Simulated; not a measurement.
# SiO2 (Cristobalite): field gradients as cell or settings change, part 2 of 4

Aim: follow the field gradients at the nuclei of SiO2 (Cristobalite) through further changes. The cell is a COD entry. Its positions were relaxed in an earlier run. Planned: ions relaxed at fixed cell; functional r2SCAN at the relaxed positions; z stretched by -3 %, ions relaxed; z stretched by -2 %, ions relaxed.

DFT, PBE, plane-wave PAW, default files, scalar-relativistic, frozen cores, as far as a step names no other. Earlier steps stand in the parts before.

### 3 Functional r2SCAN at the relaxed positions

Contents of input.yaml:

```yaml
crystal:
  lattice:
    - [4.9727, 0.0, 0.0]
    - [0.0, 4.9727, 0.0]
    - [0.0, 0.0, 6.9257]
  atoms:
    - { symbol: Si, position: [0.3054899007, 0.3054899007, 0.0] }
    - { symbol: Si, position: [0.1945100993, 0.8054899007, 0.25] }
    - { symbol: Si, position: [0.6945100993, 0.6945100993, 0.5] }
    - { symbol: Si, position: [0.8054899007, 0.1945100993, 0.75] }
    - { symbol: O, position: [0.2364503307, 0.1166506204, 0.1851607926] }
    - { symbol: O, position: [0.3833493796, 0.7364503307, 0.4351607926] }
    - { symbol: O, position: [0.7635496693, 0.8833493796, 0.6851607926] }
    - { symbol: O, position: [0.6166506204, 0.2635496693, 0.9351607926] }
    - { symbol: O, position: [0.7364503307, 0.3833493796, 0.5648392074] }
    - { symbol: O, position: [0.8833493796, 0.7635496693, 0.3148392074] }
    - { symbol: O, position: [0.2635496693, 0.6166506204, 0.0648392074] }
    - { symbol: O, position: [0.1166506204, 0.2364503307, 0.8148392074] }
kpoints:
  mp_grid: { grid: [6, 6, 5] }
scf:
  occupations: { method: fermi_dirac, width: 0.02 }
hamiltonian:
  xc: r2scan
  pseudopotentials: { kind: paw, frozen_core: stored }
output:
  forces: true
  stress: true
  populations: true
  efg: { quadrupole_moments_barn: { O: -0.02558 } }
```

Launch:

```sh
$ dft run input.yaml --threads 4 --pin off --max-ram 8192MiB --backend cpu --events-out ev --progress --plain --runs-dir out
```

Standard output:

```text
Warning: RAYON_NUM_THREADS=4 ignored (pool sized by the plan → 4); use --threads N
Engine: dft, x86_64-unknown-linux-gnu
Pseudopotentials: kind: paw
Pseudopotential: Si, paw, valence charge 4, recommended cutoff 500 eV (meta_gga), Si.paw
Pseudopotential: O, paw, valence charge 6, recommended cutoff 500 eV (meta_gga), O.paw
Functional definition: r2SCAN
  parameter k0 = 0.174
  parameter k1 = 0.065
  parameter a1 = 4.9479
  exchange = r2scan_x(k0 = k0, k1 = k1, a1 = a1)
  correlation = r2scan_c
Crystal: 12 atoms, lattice volume = 171.257 Å³
Basis set: ecut = 500 eV, 4309 PW (Γ), exchange–correlation on 160×160×216 points (64 copies of the dense FFT grid, shifted against one another)
Bands: 44, of which v1, the nominal top of the filled ones, is band 32 counted from 1 (31 counted from 0)
Symmetry: 8 space group operations
Space group: P41212 (ITA 92), of the structure as read, at distance tolerance 5.6e-5 Å
k-points: 30 of 180 (time reversal used)
Non-local potential: Si, projectors of the file, l = 0: 2, l = 1: 2, l = 2: 2
Non-local potential: O, projectors of the file, l = 0: 2, l = 1: 2, l = 2: 1
PAW form: soft (Blöchl's): semilocal exchange-correlation on the pseudo side does not see the compensation charge
PAW frozen core: Si, as the file was generated: the input asks for it (`frozen_core: stored`)
PAW frozen core: O, as the file was generated: the input asks for it (`frozen_core: stored`)
PAW one-centre angular grid: Si, 302 points (default); XC on 160 Gauss nodes
PAW one-centre angular grid: O, 302 points (default); XC on 160 Gauss nodes
Initial density: superposition of atomic densities (neutral atoms: chi_scale 0, normalization atom), corrected by the library's trained network
Initial wavefunctions: pseudopotential atomic-orbital guess
Functional: x = r2scan, c = r2scan; τ floored in thin density (d = 2e-4 eV/Å³)
SCF iter   1: F=—  HF=-7119.939039 eV  |F-HF|=—  |Δ(HF+E_count)|=         —  Δρ=6.92e-3  dr2=8.31e-2  dr2_τ=1.01e0  ethr=1.77e-3  ⟨swp⟩=7.0  Hψ=6555  notcnv=0  defer=17
preconditioner: auto → Resta (q_TF=auto, 2.316 Å⁻¹)  ε∞=2.6  [insulator: Δε(μ)=6.306 eV  Ē_g=17.776 eV  σ=0.020 eV  W_gap=1.00  n_scr=36 (ndim 8)  ℏωp=22.7 eV  f_vac=0.211  D(μ)=0.00/eV (n_scr^D=0)  ε∞_Penn≈2.6]
SCF iter   2: F=—  HF=-7120.261639 eV  |F-HF|=—  |Δ(HF+E_count)|=   3.23e-1  Δρ=4.37e-3  dr2=2.08e-2  dr2_τ=1.98e-3  ethr=1.30e-4  ⟨swp⟩=3.8  Hψ=3010  notcnv=0  defer=142
SCF iter   3: F=—  HF=-7120.259860 eV  |F-HF|=—  |Δ(HF+E_count)|=   1.78e-3  Δρ=7.69e-4  dr2=9.22e-4  dr2_τ=1.94e-4  ethr=3.25e-5  ⟨swp⟩=2.0  Hψ=2116  notcnv=0  defer=142
SCF iter   4: F=—  HF=-7120.259839 eV  |F-HF|=—  |Δ(HF+E_count)|=   2.10e-5  Δρ=1.80e-4  dr2=2.65e-5  dr2_τ=3.11e-6  ethr=1.44e-6  ⟨swp⟩=2.1  Hψ=2051  notcnv=0  defer=142
SCF iter   5: F=—  HF=-7120.259847 eV  |F-HF|=—  |Δ(HF+E_count)|=   7.98e-6  Δρ=7.52e-5  dr2=9.04e-6  dr2_τ=3.46e-7  ethr=4.13e-8  ⟨swp⟩=2.0  Hψ=2137  notcnv=0  defer=142
SCF iter   6: F=—  HF=-7120.259848 eV  |F-HF|=—  |Δ(HF+E_count)|=   3.12e-7  Δρ=2.49e-5  dr2=1.05e-6  dr2_τ=1.77e-8  ethr=1.41e-8  ⟨swp⟩=3.0  Hψ=2239  notcnv=0  defer=142
SCF iter   7: F=-7120.259848 eV  HF=-7120.259848 eV  |F-HF|=9.26e-9  |Δ(HF+E_count)|=   1.74e-7  Δρ=1.40e-6  dr2=5.29e-9  dr2_τ=4.55e-10  ethr=1.56e-10  ⟨swp⟩=11.4  Hψ=7197  notcnv=0
SCF 1 converged in 7 iterations: F = -7120.259848 eV  dr2 = 5.29e-9
SCF converged after 7 iterations
Free energy (F): -7120.259848 eV
Harris-Foulkes:  -7120.259848 eV  (|F-HF|=9.26e-9)
Internal energy: -7120.259848 eV  (E = F + TS)
E sigma→0 (E₀):  -7120.259848 eV
Fermi energy:    4.097213 eV
--- Per-component energies (eV) ---
  E_band       = -394.784459
  E_kinetic    = 1614.640586
  E_local      = -4407.108194  (includes V_loc(G=0)·N_el)
  E_nonlocal   = 470.297440
  E_hartree    = 1617.516878
  E_xc         = -798.763634
  E_vxc        = -1057.653091  (∫ρ·V_xc dr)
  E_paw        = -3366.515061  (= ΣΔE_a)
  E_vpaw       = -316.925244  (= ΣTr[D̂ρ^β])
  E_aug_tail   = 0.008524  (compensation charges beyond the density's cutoff)
  E_vtau       = 66.919745  (kinetic-family band-sum trace: ∫τ·v_τ [+ j·A + Jᵃ·Aᵃ] dr)
  E_ewald      = -2250.336387
  E_smearing   = -0.000000  (= −TS)
  E_closure    = -0.000000  (closes the sum)
  Σ components = -7120.259848   (vs F -7120.259848, Δ=0.00e0)
--- Forces (eV/Å), atoms counted from 1 ---
  atom   1  Si     0.00677491     0.00677491     0.00000000
  atom   2  Si    -0.00677491     0.00677491     0.00000000
  atom   3  Si    -0.00677491    -0.00677491    -0.00000000
  atom   4  Si     0.00677491    -0.00677491    -0.00000000
  atom   5  O      0.05156525    -0.15090170    -0.26241524
  atom   6  O      0.15090170     0.05156525    -0.26241524
  atom   7  O     -0.05156525     0.15090170    -0.26241524
  atom   8  O     -0.15090170    -0.05156525    -0.26241524
  atom   9  O      0.05156525     0.15090170     0.26241524
  atom  10  O      0.15090170    -0.05156525     0.26241524
  atom  11  O     -0.05156525    -0.15090170     0.26241524
  atom  12  O     -0.15090170     0.05156525     0.26241524
  max |Σ_I F_I| component: 6.94e-18 eV/Å
--- Stress (GPa, compression-positive) ---
       -3.540890       0.000000       0.000000
        0.000000      -3.540890       0.000000
        0.000000       0.000000      -4.249270
  P = ⅓ Tr σ = -3.7770 GPa (-37.770 kbar)
--- PAW observables at the nuclei: V_zz in 10²¹ V/m², potentials from the cell's mean, atoms counted from 1 ---
  atom   1  Si V_zz =    -0.365254   η = 0.8557   by run symmetry: allowed
            electrostatic potential = -1352.785079 V   contact ρ = none
  atom   2  Si V_zz =    -0.365254   η = 0.8557   by run symmetry: allowed
            electrostatic potential = -1352.785079 V   contact ρ = none
  atom   3  Si V_zz =    -0.365254   η = 0.8557   by run symmetry: allowed
            electrostatic potential = -1352.785079 V   contact ρ = none
  atom   4  Si V_zz =    -0.365254   η = 0.8557   by run symmetry: allowed
            electrostatic potential = -1352.785079 V   contact ρ = none
  atom   5  O  V_zz =    +9.671475   η = 0.1923   by run symmetry: allowed   C_q = -5.9820 MHz
            electrostatic potential = -618.006241 V   contact ρ = none
  atom   6  O  V_zz =    +9.671475   η = 0.1923   by run symmetry: allowed   C_q = -5.9820 MHz
            electrostatic potential = -618.006241 V   contact ρ = none
  atom   7  O  V_zz =    +9.671475   η = 0.1923   by run symmetry: allowed   C_q = -5.9820 MHz
            electrostatic potential = -618.006241 V   contact ρ = none
  atom   8  O  V_zz =    +9.671475   η = 0.1923   by run symmetry: allowed   C_q = -5.9820 MHz
            electrostatic potential = -618.006241 V   contact ρ = none
  atom   9  O  V_zz =    +9.671475   η = 0.1923   by run symmetry: allowed   C_q = -5.9820 MHz
            electrostatic potential = -618.006241 V   contact ρ = none
  atom  10  O  V_zz =    +9.671475   η = 0.1923   by run symmetry: allowed   C_q = -5.9820 MHz
            electrostatic potential = -618.006241 V   contact ρ = none
  atom  11  O  V_zz =    +9.671475   η = 0.1923   by run symmetry: allowed   C_q = -5.9820 MHz
            electrostatic potential = -618.006241 V   contact ρ = none
  atom  12  O  V_zz =    +9.671475   η = 0.1923   by run symmetry: allowed   C_q = -5.9820 MHz
            electrostatic potential = -618.006241 V   contact ρ = none
--- Band table (eV; the first three rows and the last of 30) ---
  k-point 0: bands = ["-19.3524", "-18.4684", "-18.4684", "-17.3721", "-17.3053", "-17.3008", "-17.2963", "-17.2963", "-8.4366", "-6.3790", "-6.3790", "-4.8145", "-4.6721", "-4.6721", "-4.1828", "-4.0161", "-2.0299", "-1.9838", "-1.9838", "-1.3885", "-1.2422", "-0.9667", "-0.7566", "-0.7180", "-0.7180", "-0.3722", "-0.3002", "-0.3002", "0.2744", "0.6082", "0.6082", "0.9632", "7.2276", "10.5599", "10.5599", "10.9898", "10.9898", "11.4148", "11.9972", "12.6695", "12.8776", "12.8776", "13.1809", "13.5675"]
  k-point 1: bands = ["-19.3121", "-18.7573", "-18.1605", "-17.4341", "-17.3041", "-17.3007", "-17.2974", "-17.2964", "-8.3276", "-6.9801", "-5.8161", "-4.8709", "-4.6676", "-4.5893", "-4.2542", "-4.0809", "-1.9850", "-1.9660", "-1.9025", "-1.3587", "-1.2024", "-0.9537", "-0.8724", "-0.7825", "-0.7386", "-0.5889", "-0.2731", "0.0358", "0.2987", "0.4595", "0.6137", "0.8930", "7.4649", "9.9355", "10.7142", "11.0425", "11.4317", "11.4385", "11.7958", "12.7283", "12.7571", "12.9690", "12.9931", "13.4180"]
  k-point 2: bands = ["-19.1939", "-19.0049", "-17.8621", "-17.6077", "-17.3013", "-17.3001", "-17.2989", "-17.2983", "-8.0171", "-7.5483", "-5.3586", "-5.0458", "-4.5738", "-4.4356", "-4.4153", "-4.2445", "-1.9190", "-1.9189", "-1.6942", "-1.4293", "-1.1207", "-0.9543", "-0.9197", "-0.9022", "-0.8144", "-0.7801", "-0.0633", "0.2045", "0.3461", "0.3668", "0.5445", "0.7015", "8.1081", "8.9987", "10.9530", "11.3323", "11.4670", "11.5849", "11.9072", "12.3720", "12.4822", "12.7632", "13.1760", "13.3105"]
  k-point 29: bands = ["-18.4262", "-18.4262", "-18.4194", "-18.4194", "-17.3827", "-17.3827", "-17.3774", "-17.3774", "-6.4468", "-6.4468", "-6.4060", "-6.4060", "-4.0605", "-4.0605", "-4.0107", "-4.0107", "-2.0058", "-2.0058", "-1.9611", "-1.9611", "-1.3006", "-1.3006", "-1.2481", "-1.2481", "-0.3691", "-0.3691", "-0.3429", "-0.3429", "0.3742", "0.3742", "0.4012", "0.4012", "10.7492", "10.7492", "10.8480", "10.8480", "11.4932", "11.4932", "11.5867", "11.5867", "12.0498", "12.0498", "12.2656", "12.2656"]
--- Löwdin populations: 12 sites ---
  site symbol       q [e]
     0     Si      2.1351
     1     Si      2.1351
     2     Si      2.1351
     3     Si      2.1351
     4      O      6.8231
     5      O      6.8231
     6      O      6.8231
     7      O      6.8231
     8      O      6.8231
     9      O      6.8231
    10      O      6.8231
    11      O      6.8231
  spilling = 0.013672 (of n_electrons = 64.000000)
```

Run time: 6.7 s. Hardware: 4 threads of Intel Xeon 6975P-C (Granite Rapids), shared host; peak memory 0.94 GiB.

State: gap on the mesh 6.26 eV, largest force 0.307 eV/Å, pressure -3.8 GPa.

What changed since step 2 (V_zz in 10²¹ V/m²):

| site | atoms | V_zz, PBE, rigid cores | V_zz, r2SCAN, rigid cores | η, PBE, rigid cores | η, r2SCAN, rigid cores |
| --- | --- | --- | --- | --- | --- |
| Si | 1, 2, 3, … | -0.37 | -0.37 | 0.91 | 0.86 |
| O | 5, 6, 7, … | 9.75 | 9.67 | 0.19 | 0.19 |

The sizes of the gradients above 0.15 moved by 0.8 % at O (9.751 to 9.671). The cutoff follows the datasets, from 420 to 500 eV. With rigid cores the core electrons don't respond to the crystal's field.

(Continued in part 3 of 4.)
